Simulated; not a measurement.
**Cu: a listed cell, distorted in several ways**

A set of self-consistent runs on Cu under further strains and shifts, swapped elements, distortions that keep the symmetry, other functionals, to map its energy surface near the listed cell.

Method: DFT PBE, scalar-relativistic, plane waves, PAW.

## (1) Starting point

Symmetry: P6_3/mmc, No. 194, hexagonal system. Conventional cell: a = 2.531 Å, b = 2.531 Å, c = 8.262 Å, α = 90.00°, β = 90.00°, γ = 120.00°. Cu (site symmetry -3m) is surrounded by 12 Cu at 2.53 Å. Cu (site symmetry -6m2) is surrounded by 12 Cu at 2.53 Å.

Coordinates:

```cif
data_structure
_symmetry_space_group_name_H-M 'P6_3/mmc'
_symmetry_Int_Tables_number 194
_cell_length_a 2.5308
_cell_length_b 2.5308
_cell_length_c 8.2618
_cell_angle_alpha 90.000
_cell_angle_beta 90.000
_cell_angle_gamma 120.000
_cell_volume 45.83
loop_
_atom_site_label
_atom_site_type_symbol
_atom_site_symmetry_multiplicity
_atom_site_Wyckoff_symbol
_atom_site_fract_x
_atom_site_fract_y
_atom_site_fract_z
_atom_site_occupancy
Cu1 Cu 2 a 0.00000 0.00000 0.00000 1
Cu2 Cu 2 c 0.33333 0.66667 0.25000 1
```

The structure comes from the Materials Project (structure only).

## (2) A distortion that keeps the symmetry

The change: strain xx, yy, zz, yz, xz, xy = -3.5, -3.5, +5.5, +0.0, +0.0, +0.0 %.

Contents of input.yaml:

```yaml
crystal:
  lattice:
    - [2.4424403622, 0.0, 0.0]
    - [-1.2212201811, 2.1152154009, 0.0]
    - [0.0, 0.0, 8.7170410909]
  atoms:
    - { symbol: Cu, position: [0.0, 0.0, 0.0] }
    - { symbol: Cu, position: [0.33333333, 0.66666667, 0.25] }
    - { symbol: Cu, position: [0.0, 0.0, 0.5] }
    - { symbol: Cu, position: [0.66666667, 0.33333333, 0.75] }
basis:
  ecutwfc: 420
kpoints:
  mp_grid: { grid: [18, 18, 6] }
hamiltonian:
  xc: pbe
scf:
  occupations: { method: gaussian, width: 0.1 }
output:
  forces: true
  stress: true
  eigenvalues: true
  populations: true
```

Started as:

```sh
> dft run input.yaml --threads 1 --pin off --max-ram 1331MiB --backend cpu --events-out ev --progress --plain --runs-dir out
```

Output, cut to the lines that bear on the results:

```text
Warning: RAYON_NUM_THREADS=1 ignored (pool sized by the plan → 1); use --threads N
[...]
Pseudopotentials: kind: paw
Pseudopotential: Cu, paw, valence charge 19, recommended cutoff 420 eV (normal), Cu.paw
Functional definition: PBE
[...]
Crystal: 4 atoms, lattice volume = 45.035 Å³
Basis set: ecut = 420 eV, 839 PW (Γ), exchange–correlation on 36×36×120 points (8 copies of the dense FFT grid, shifted against one another)
Bands: 46, of which v1, the nominal top of the filled ones, is band 38 counted from 1 (37 counted from 0)
Symmetry: 24 space group operations
Space group: P63/mmc (ITA 194), of the structure as read, at distance tolerance 3.6e-5 Å
k-points: 148 of 1944
[...]
SCF iter   1: F=—  HF=-26500.444909 eV  |F-HF|=—  |Δ(HF+E_count)|=         —  Δρ=1.77e-3  dr2=8.46e-4  ethr=1.77e-3  ⟨swp⟩=5.3  Hψ=21539  notcnv=0  defer=201
[...]
SCF iter   7: F=-26500.445649 eV  HF=-26500.445649 eV  |F-HF|=2.49e-9  |Δ(HF+E_count)|=   7.22e-8  Δρ=7.11e-6  dr2=1.52e-8  ethr=1.32e-10  ⟨swp⟩=6.9  Hψ=32123  notcnv=0
[...]
SCF converged after 7 iterations
Free energy (F): -26500.445649 eV
[...]
E sigma→0 (E₀):  -26500.441066 eV
Entropy (-TS):   -0.009166 eV (-2.292 meV/atom)
Fermi energy:    17.844890 eV
[...]
--- Forces (eV/Å), atoms counted from 1 ---
  atom   1  Cu     0.00000000     0.00000000    -0.00000000
  atom   2  Cu    -0.00000000    -0.00000000    -0.00000000
  atom   3  Cu     0.00000000    -0.00000000     0.00000000
  atom   4  Cu     0.00000000     0.00000000     0.00000000
[...]
--- Stress (GPa, compression-positive) ---
       17.626806      -0.000000      -0.000000
       -0.000000      17.626806      -0.000000
       -0.000000      -0.000000      -0.906049
  P = ⅓ Tr σ = 11.4492 GPa (114.492 kbar)
--- Band table (eV; the first three rows and the last of 148) ---
[...]
--- Löwdin populations: 4 sites ---
  site symbol       q [e]
     0     Cu     18.8365
     1     Cu     18.8354
     2     Cu     18.8365
     3     Cu     18.8354
  spilling = 0.008635 (of n_electrons = 76.000000)
```

Run time: 31 s. Hardware: 1 thread of an x86-64 CPU, shared host; peak memory 0.49 GiB.

Site by site:

```
atom  Löwdin electrons
 Cu1             18.84
 Cu2             18.84
 Cu3             18.84
 Cu4             18.84
```

The Löwdin counts miss 0.66 of the 76 electrons, which the atomic orbitals do not span, so they are no charges.

## (3) Another functional, on a distorted cell: r2SCAN

Against the listed cell: strain xx, yy, zz, yz, xz, xy = +1.1, +1.1, +1.1, +0.0, +0.0, +0.0 %.

Changes to input.yaml since step 2:

```diff
@@ -2,5 +2,5 @@
   lattice:
-    - [2.4424403622, 0.0, 0.0]
-    - [-1.2212201811, 2.1152154009, 0.0]
-    - [0.0, 0.0, 8.7170410909]
+    - [2.5576660483, 0.0, 0.0]
+    - [-1.2788330242, 2.2150037722, 0.0]
+    - [0.0, 0.0, 8.3496381743]
   atoms:
@@ -11,3 +11,3 @@
 basis:
-  ecutwfc: 420
+  ecutwfc: 500
 kpoints:
@@ -15,3 +15,3 @@
 hamiltonian:
-  xc: pbe
+  xc: r2scan
 scf:
@@ -22,2 +22 @@
   eigenvalues: true
-  populations: true
```

Started as:

```sh
> dft run input.yaml --threads 1 --pin off --max-ram 1331MiB --backend cpu --events-out ev --progress --plain --runs-dir out
```

Output, cut to the lines that bear on the results:

```text
Warning: RAYON_NUM_THREADS=1 ignored (pool sized by the plan → 1); use --threads N
[...]
Pseudopotentials: kind: paw
Pseudopotential: Cu, paw, valence charge 19, recommended cutoff 500 eV (meta_gga), Cu.paw
Functional definition: r2SCAN
[...]
Crystal: 4 atoms, lattice volume = 47.303 Å³
Basis set: ecut = 500 eV, 1207 PW (Γ), exchange–correlation on 80×80×256 points (64 copies of the dense FFT grid, shifted against one another)
Bands: 46, of which v1, the nominal top of the filled ones, is band 38 counted from 1 (37 counted from 0)
Symmetry: 24 space group operations
Space group: P63/mmc (ITA 194), of the structure as read, at distance tolerance 3.6e-5 Å
k-points: 148 of 1944
[...]
SCF iter   1: F=—  HF=-26524.985738 eV  |F-HF|=—  |Δ(HF+E_count)|=         —  Δρ=4.04e-2  dr2=4.26e-1  dr2_τ=3.31e-3  ethr=1.77e-3  ⟨swp⟩=5.1  Hψ=21486  notcnv=0  defer=98
[...]
SCF iter   9: F=-26524.908996 eV  HF=-26524.908996 eV  |F-HF|=6.61e-9  |Δ(HF+E_count)|=   1.41e-7  Δρ=8.04e-6  dr2=1.99e-8  dr2_τ=1.40e-10  ethr=1.32e-10  ⟨swp⟩=8.2  Hψ=28245  notcnv=0
[...]
SCF converged after 9 iterations
Free energy (F): -26524.908996 eV
[...]
E sigma→0 (E₀):  -26524.905516 eV
Entropy (-TS):   -0.006959 eV (-1.740 meV/atom)
Fermi energy:    16.485018 eV
[...]
--- Forces (eV/Å), atoms counted from 1 ---
  atom   1  Cu    -0.00000000    -0.00000000     0.00000000
  atom   2  Cu    -0.00000000     0.00000000     0.00000000
  atom   3  Cu    -0.00000000    -0.00000000     0.00000000
  atom   4  Cu     0.00000000    -0.00000000     0.00000000
[...]
--- Stress (GPa, compression-positive) ---
       -4.895106      -0.000000       0.000000
       -0.000000      -4.895106       0.000000
        0.000000       0.000000      -4.782091
  P = ⅓ Tr σ = -4.8574 GPa (-48.574 kbar)
--- Band table (eV; the first three rows and the last of 148) ---
[...]
```

It took 57 s on 1 thread of an x86-64 CPU, shared host; peak memory 0.66 GiB.

## (4) A distortion of lower symmetry

Against the listed cell: strain xx, yy, zz, yz, xz, xy = +2.5, +2.5, -6.5, +0.0, +0.0, +0.0 %; atoms moved by 0.25 Å root mean square, at most 0.25 Å.

Contents of input.yaml:

```yaml
crystal:
  lattice:
    - [2.5946405107, 0.0, 0.0]
    - [-1.2973202554, 2.247024596, 0.0]
    - [0.0, 0.0, 7.7267799354]
  atoms:
    - { symbol: Cu, position: [0.0, 0.0, -0.0302596945] }
    - { symbol: Cu, position: [0.33333333, 0.66666667, 0.2802596945] }
    - { symbol: Cu, position: [0.0, 0.0, 0.4697403055] }
    - { symbol: Cu, position: [0.66666667, 0.33333333, 0.7802596945] }
basis:
  ecutwfc: 420
kpoints:
  mp_grid: { grid: [18, 18, 6] }
hamiltonian:
  xc: pbe
scf:
  occupations: { method: gaussian, width: 0.1 }
output:
  forces: true
  stress: true
  eigenvalues: true
```

Started as:

```sh
> dft run input.yaml --threads 1 --pin off --max-ram 1331MiB --backend cpu --events-out ev --progress --plain --runs-dir out
```

Output, cut to the lines that bear on the results:

```text
Warning: RAYON_NUM_THREADS=1 ignored (pool sized by the plan → 1); use --threads N
[...]
Pseudopotentials: kind: paw
Pseudopotential: Cu, paw, valence charge 19, recommended cutoff 420 eV (normal), Cu.paw
Functional definition: PBE
[...]
Crystal: 4 atoms, lattice volume = 45.049 Å³
Basis set: ecut = 420 eV, 895 PW (Γ), exchange–correlation on 36×36×108 points (8 copies of the dense FFT grid, shifted against one another)
Bands: 46, of which v1, the nominal top of the filled ones, is band 38 counted from 1 (37 counted from 0)
Symmetry: 12 space group operations
Space group: P63mc (ITA 186), of the structure as read, at distance tolerance 3.6e-5 Å
k-points: 148 of 1944 (time reversal used)
[...]
SCF iter   1: F=—  HF=-26497.515668 eV  |F-HF|=—  |Δ(HF+E_count)|=         —  Δρ=2.63e-3  dr2=1.37e-3  ethr=1.77e-3  ⟨swp⟩=5.3  Hψ=21999  notcnv=0  defer=130
[...]
SCF iter   7: F=-26497.516961 eV  HF=-26497.516961 eV  |F-HF|=3.83e-8  |Δ(HF+E_count)|=   4.80e-9  Δρ=1.05e-5  dr2=3.48e-8  ethr=1.32e-10  ⟨swp⟩=8.1  Hψ=29853  notcnv=0
[...]
SCF converged after 7 iterations
Free energy (F): -26497.516961 eV
[...]
E sigma→0 (E₀):  -26497.513167 eV
Entropy (-TS):   -0.007589 eV (-1.897 meV/atom)
Fermi energy:    17.959126 eV
[...]
--- Forces (eV/Å), atoms counted from 1 ---
  atom   1  Cu    -0.00000000     0.00000000     6.99184465
  atom   2  Cu    -0.00000000     0.00000000    -6.99177666
  atom   3  Cu    -0.00000000    -0.00000000     6.99184465
  atom   4  Cu     0.00000000    -0.00000000    -6.99177666
[...]
--- Stress (GPa, compression-positive) ---
       35.474892       0.000000      -0.000000
        0.000000      35.474892       0.000000
       -0.000000      -0.000000      61.266169
  P = ⅓ Tr σ = 44.0720 GPa (440.720 kbar)
--- Band table (eV; the first three rows and the last of 148) ---
[...]
```

It took 39 s on 1 thread of an x86-64 CPU, shared host; peak memory 0.48 GiB.

## (5) Substitution of an element, cell strained: Cu → Co, first probe

What differs from the listed cell: Co takes all sites of Cu, and lengths are scaled by 0.973 as a first guess of the size; strain xx, yy, zz, yz, xz, xy = +0.0, +0.0, -3.0, +0.0, +0.0, +0.0 %.

Contents of input.yaml:

```yaml
crystal:
  lattice:
    - [2.4627032695, 0.0, 0.0]
    - [-1.2313516348, 2.1327635933, 0.0]
    - [0.0, 0.0, 7.7985322972]
  atoms:
    - { symbol: Co, position: [0.0, 0.0, 0.0], spin: 3.0 }
    - { symbol: Co, position: [0.33333333, 0.66666667, 0.25], spin: 3.0 }
    - { symbol: Co, position: [0.0, 0.0, 0.5], spin: 3.0 }
    - { symbol: Co, position: [0.66666667, 0.33333333, 0.75], spin: 3.0 }
basis:
  ecutwfc: 420
kpoints:
  mp_grid: { grid: [9, 9, 4] }
hamiltonian:
  xc: pbe
scf:
  occupations: { method: gaussian, width: 0.1 }
  lower_state_search: "off"
output:
  forces: true
  stress: true
  eigenvalues: true
  populations: true
magnetization:
  spin_polarized: true
```

Started as:

```sh
> dft run input.yaml --threads 1 --pin off --max-ram 1331MiB --backend cpu --events-out ev --progress --plain --runs-dir out
```

Output, cut to the lines that bear on the results:

```text
[...]
SCF converged after 13 iterations
Magnetization: 6.0144 μB (37.0072 up, 30.9928 down)
Absolute magnetization: 6.6161 μB (∫|ρ↑−ρ↓|, with the PAW one-centre terms)
Spin contamination: 0.0936 ħ² per cell (⟨S²⟩ above its minimum at these occupations)
Per-site moments (μB) at R_I (Å): [(1.5591526448587942, 0.995374117816637), (1.5872540689782069, 0.995374117816637), (1.5591526448587936, 0.9953741178166369), (1.5872540689782064, 0.9953741178166369)]
Free energy (F): -20504.461427 eV
[...]
E sigma→0 (E₀):  -20504.453289 eV
Entropy (-TS):   -0.016276 eV (-4.069 meV/atom)
Fermi energy:    20.096837 eV
[...]
--- Forces (eV/Å), atoms counted from 1 ---
  atom   1  Co    -0.00000000     0.00000000    -0.00000000
  atom   2  Co    -0.00000000    -0.00000000     0.00000000
  atom   3  Co     0.00000000     0.00000000     0.00000000
  atom   4  Co     0.00000000     0.00000000     0.00000000
[...]
--- Stress (GPa, compression-positive) ---
       10.220992       0.000000       0.000000
        0.000000      10.220992       0.000000
        0.000000       0.000000      20.423091
  P = ⅓ Tr σ = 13.6217 GPa (136.217 kbar)
--- Band table (eV; the first three rows and the last of 72) ---
[...]
--- Löwdin populations: 4 sites ---
  site symbol       q [e]    m [muB]
     0     Co     16.7852     1.5484
     1     Co     16.7807     1.5736
     2     Co     16.7852     1.5484
     3     Co     16.7807     1.5736
  spilling = 0.012770 (of n_electrons = 68.000000)
```

Run time: 21 s. Hardware: 1 thread of an x86-64 CPU, shared host; peak memory 0.39 GiB.

By site:

```
atom  moment in the atom's sphere (μB)  Löwdin electrons
 Co1                              1.56             16.79
 Co2                              1.59             16.78
 Co3                              1.56             16.79
 Co4                              1.59             16.78
```

The Löwdin counts miss 0.87 of the 68 electrons, which the atomic orbitals do not span, so they are no charges.

(Part 1 of 2 ends here.)
